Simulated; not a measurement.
Debugging a relaxation of cell and ions of K2NiAuF6, space group Fm-3m (the DFT code, driven from Python).

Script `vcrelax_k2niauf6.py`:
```python
"""Relax cell and ions of K2NiAuF6."""

import logging
import sys

import dft as az
from ase import Atoms
from ase.io import write
from ase.neighborlist import neighbor_list
import numpy as np

logging.basicConfig(stream=sys.stdout, format="[%(levelname)s] %(message)s")
log = logging.getLogger("dft_job")
log.setLevel(logging.INFO)

def edges_and_angles(cell):
    cell = np.asarray(cell)
    a, b, c = np.linalg.norm(cell, axis=1)
    cosines = cell[1] @ cell[2] / (b * c), cell[0] @ cell[2] / (a * c), cell[0] @ cell[1] / (a * b)
    return (a, b, c, *np.degrees(np.arccos(cosines)))

system = (
    az.Lattice.fcc(8.530154)
    .space_group(225)
    .atom("K", [0.25, 0.75, 0.75])
    .atom("Ni", [0.0, 0.0, 0.0])
    .atom("Au", [0.5, 0.0, 0.0])
    .atom("F", [0.5, 0.0, 0.72899])
    .primitive()
    .moments(Ni=1.5)
)

# part of the cell is held
base = (
    system.calculation()
    .occupations("fermi_dirac", width=100 * az.meV)  # fractional filling near the Fermi level
    .basis(450)
    .spin(az.SpinTreatment.COLLINEAR)  # spin-polarised run
    .kpoints(spacing=0.26)  # the mesh must be finer for metals
    .functional("LDA")
    .relax(force_tolerance=1e-09, max_steps=30, fix_cell=["c/a", "angles"])  # relax until the tolerances are met
)
steps = []


def collect(event):
    if event["event"] == "relax_step":
        steps.append(event["data"])


out = base.session().plan().execute(on_event=collect)
data = out.report
for s in steps:
    flag = "" if s["accepted"] else "  (rejected)"
    log.info("step %2d  E = %.5f eV  largest force component = %.4f eV/A%s" % (s["step"], s["lagrangian_ev"], s["allowed_force_max_ev_ang"], flag))

first, last = steps[0], steps[-1]
symbols = [site.symbol for site in out.lattice.sites]
log.info(f"energy gained {first['lagrangian_ev'] - last['lagrangian_ev']:.4f} eV in {len(steps) - 1} steps")
for label, vectors in (("before", first["cell_ang"]), ("after", out.lattice.cell_ang)):
    print(label, "a b c (A) {:.4f} {:.4f} {:.4f}  angles {:.2f} {:.2f} {:.2f}".format(*edges_and_angles(vectors)), f" V = {abs(np.linalg.det(vectors)):.3f} A^3")
print("final stress xx yy zz (GPa, compression positive):", np.round(np.diag(data["stress_gpa"]), 3) + 0.0)

relaxed = Atoms(symbols, positions=[site.position_ang for site in out.lattice.sites], cell=out.lattice.cell_ang, pbc=True)
write("relaxed.extxyz", relaxed, format="extxyz")

final = Atoms(symbols, positions=last["positions_ang"], cell=out.lattice.cell_ang, pbc=True)
i, j, d = neighbor_list("ijd", final, 4.5)
log.info("neighbours within 1.1 times the shortest distance of each atom (A)")
for atom in range(len(final)):
    near = [m for m in np.argsort(d) if i[m] == atom]
    shell = [m for m in near if d[m] < 1.1 * d[near[0]]]
    print(f"{symbols[atom]}{atom} ({len(shell)}):", ", ".join(f"{symbols[j[m]]} {d[m]:.3f}" for m in shell))

change = np.array(last["positions_ang"]) @ np.linalg.inv(last["cell_ang"]) - np.array(first["positions_ang"]) @ np.linalg.inv(first["cell_ang"])
moved = np.linalg.norm(change @ np.array(last["cell_ang"]), axis=1)
print("displacement within the cell, strain taken out (A):", " ".join(f"{s}:{d:.3f}" for s, d in zip(symbols, moved)))

log.info("relaxed fractional positions")
for site in out.lattice.sites:
    print(f"  {site.symbol:2s}", " ".join(f"{v % 1:8.5f}" for v in np.round(site.position_frac, 5)))

n_atoms = len(data["lattice"]["sites"])
print("F =", round(data["free_energy_ev"], 4), "eV for", n_atoms, "atoms")
print("E(sigma -> 0) =", round(data["energy_sigma0_ev"], 4), "eV, TS =", round(data["entropy_ts_ev"], 5), "eV")
print("closed by", data["closed_by"], "after", data["n_iterations"], "iterations")

used = data["setup"]
print("cutoffs (eV):", used["ecut_ev"], used["ecutrho_ev"], " FFT grid:", used["fft_dense"])
log.info("cell volume {:.3f} A^3, {} symmetry operations".format(used["cell_volume_ang3"], used["n_sym_ops"]))
```

Running `python vcrelax_k2niauf6.py` prints:
```text
DeckWarning: crystal.symmetry: narrowed to the stabiliser of the fixed cell quantities (relax.cell.fix) — unitary ops 48 → 16. The narrowing is safe, since a smaller group never makes results wrong: the run goes on under it, on as many k-points as the starting group would need, or more. Excluded: 32 operations that would move a fixed cell quantity at a test strain (relax.cell.fix fixes alpha, beta, gamma, c/a). The cell can leave their symmetry as it relaxes.
Traceback (most recent call last):
  File "vcrelax_k2niauf6.py", line 51, in <module>
    out = base.session().plan().execute(on_event=collect)
dft.NonConvergedError: variable-cell relaxation did not converge after 30 steps: max|allowed force component| = 1.04e-4 eV/Å (threshold 1.0e-9), largest principal stress residual = 5.39e-4 GPa on the free part of the cell (threshold 5.0e-2). Raise `relax.max_steps` over both its present limit and 30, loosen the thresholds, or start from a cell closer to the target (`relax.cell.p_target` or `relax.cell.sigma_target`). Where this run's directory can be resumed (`checkpoint.write`), a resume goes on for up to `relax.max_steps` more
The last result that the run could keep is in <dir> where next_state_free_energy_ev on a file's second line is a number, the run has left its state, where lower_state_in_no_save there is true it has gone on to a lower one that no save has, where lower_state_not_kept there is true it has shown a lower one that it does not keep, where withdrawn there is true it has taken that telling back, where relaxation_convergence_pending there is true the relaxation had not been seen to end on it, where checkpoint_pending there is true a resume need not go on from it, and where ended_on there is non_converged, with further_exchange_loops ahead (goes_on_to, as later_telling there has it, where it stands), the run gives no result, that one neither; one whose goes_on_to is unconverged_end is of a structure not shown to be relaxed.
```
(Warnings from the package without file and line.)

What is wrong, and how is it mended?

The fault: force tolerance out of reach. The correction:

```diff
--- before
+++ after
@@ -40,3 +40,3 @@
     .functional("LDA")
-    .relax(force_tolerance=1e-09, max_steps=30, fix_cell=["c/a", "angles"])  # relax until the tolerances are met
+    .relax(force_tolerance=0.05, max_steps=30, fix_cell=["c/a", "angles"])  # relax until the tolerances are met
 )
```

After the fix:

Output of `python vcrelax_k2niauf6.py`:
```text
DeckWarning: crystal.symmetry: narrowed to the stabiliser of the fixed cell quantities (relax.cell.fix) — unitary ops 48 → 16. The narrowing is safe, since a smaller group never makes results wrong: the run goes on under it, on as many k-points as the starting group would need, or more. Excluded: 32 operations that would move a fixed cell quantity at a test strain (relax.cell.fix fixes alpha, beta, gamma, c/a). The cell can leave their symmetry as it relaxes.
[INFO] step  1  E = -26395.11116 eV  largest force component = 0.2061 eV/A
[INFO] step  2  E = -26395.52814 eV  largest force component = 0.4176 eV/A
[INFO] step  3  E = -26395.56353 eV  largest force component = 0.1890 eV/A
[INFO] step  4  E = -26395.57234 eV  largest force component = 0.0081 eV/A
[INFO] step  5  E = -26395.57223 eV  largest force component = 0.0001 eV/A
[INFO] step  6  E = -26395.56240 eV  largest force component = 0.0003 eV/A
[INFO] step  7  E = -26395.56295 eV  largest force component = 0.0005 eV/A
[INFO] step  8  E = -26395.56241 eV  largest force component = 0.0003 eV/A
[INFO] energy gained 0.4513 eV in 7 steps
before a b c (A) 6.0317 6.0317 6.0317  angles 60.00 60.00 60.00  V = 155.171 A^3
after a b c (A) 5.8080 5.8080 5.8080  angles 60.00 60.00 60.00  V = 138.534 A^3
final stress xx yy zz (GPa, compression positive): [-0.003 -0.003 -0.003]
[INFO] neighbours within 1.1 times the shortest distance of each atom (A)
K0 (12): F 2.909, F 2.909, F 2.909, F 2.909, F 2.909, F 2.909, F 2.909, F 2.909, F 2.909, F 2.909, F 2.909, F 2.909
K1 (12): F 2.909, F 2.909, F 2.909, F 2.909, F 2.909, F 2.909, F 2.909, F 2.909, F 2.909, F 2.909, F 2.909, F 2.909
Ni2 (6): F 1.884, F 1.884, F 1.884, F 1.884, F 1.884, F 1.884
Au3 (6): F 2.223, F 2.223, F 2.223, F 2.223, F 2.223, F 2.223
F4 (1): Ni 1.884
F5 (1): Ni 1.884
F6 (1): Ni 1.884
F7 (1): Ni 1.884
F8 (1): Ni 1.884
F9 (1): Ni 1.884
displacement within the cell, strain taken out (A): K:0.000 K:0.000 Ni:0.000 Au:0.000 F:0.003 F:0.003 F:0.003 F:0.003 F:0.003 F:0.003
[INFO] relaxed fractional positions
  K   0.25000  0.25000  0.25000
  K   0.75000  0.75000  0.75000
  Ni  0.00000  0.00000  0.00000
  Au  0.50000  0.50000  0.50000
  F   0.22935  0.22935  0.77065
  F   0.77065  0.77065  0.22935
  F   0.22935  0.77065  0.22935
  F   0.77065  0.22935  0.77065
  F   0.77065  0.22935  0.22935
  F   0.22935  0.77065  0.77065
F = -26395.5624 eV for 10 atoms
E(sigma -> 0) = -26395.5317 eV, TS = 0.06138 eV
closed by deck_thresholds after 8 iterations
cutoffs (eV): 450.0 1800.0  FFT grid: [45, 45, 45]
[INFO] cell volume 138.534 A^3, 16 symmetry operations
```
(Warnings from the package without file and line.)

It writes `relaxed.extxyz`:
```text
10
Lattice="5.029440420607167e-16 4.10684997205843 4.106849613763313 4.106849613763313 2.5147205229622593e-16 4.106849613763313 4.106849613763313 4.10684997205843 -1.3349124489465403e-34" Properties=species:S:1:pos:R:3 pbc="T T T"
K        2.05342481       2.05342499       2.05342481
K        6.16027442       6.16027496       6.16027442
Ni       0.00000000      -0.00000000      -0.00000000
Au       4.10684961       4.10684997       4.10684961
F        4.10684961       4.10684997       1.88379977
F        4.10684961       4.10684997       6.32989946
F        4.10684961       1.88379997       4.10684961
F        4.10684961       6.32989997       4.10684961
F        1.88379977       4.10684997       4.10684961
F        6.32989946       4.10684997       4.10684961
```

Notes:
- Absolute energies stand on the zero of these potentials, so only differences at equal settings mean something. A total without «per atom» is that of the whole cell that was run.
- Other magnetic orders than the one started from may lie lower.
- The mesh is modest for a metal, so energies can be off by several to tens of meV an atom and pressures by half a GPa or more; differences at equal mesh fare better.
- Energies along a relaxation are free energies. Rows at an unchanged volume are solved on a plane-wave basis chosen afresh for that cell, so the energy can jump there; the script counts such rows among its steps.
- Edges and angles are those of the cell as typed, here a primitive one, not of the conventional cell.
- With one magnetic atom the cell can hold only ferromagnetic order.
- Without a Hubbard U or exact exchange, semilocal functionals often make such 3d compounds metallic or too weakly gapped.
- Spin-orbit coupling, which matters for elements this heavy, is left out.
- The structure comes from a database of computed cells and needn't be a stable or known phase.
- Wall time of the script: 2.8 min on 1 thread of Arm Neoverse V2 (shared host), peak memory 0.76 GiB.

(A comment or docstring line of the script was reworded after the run, the code is as it ran.)
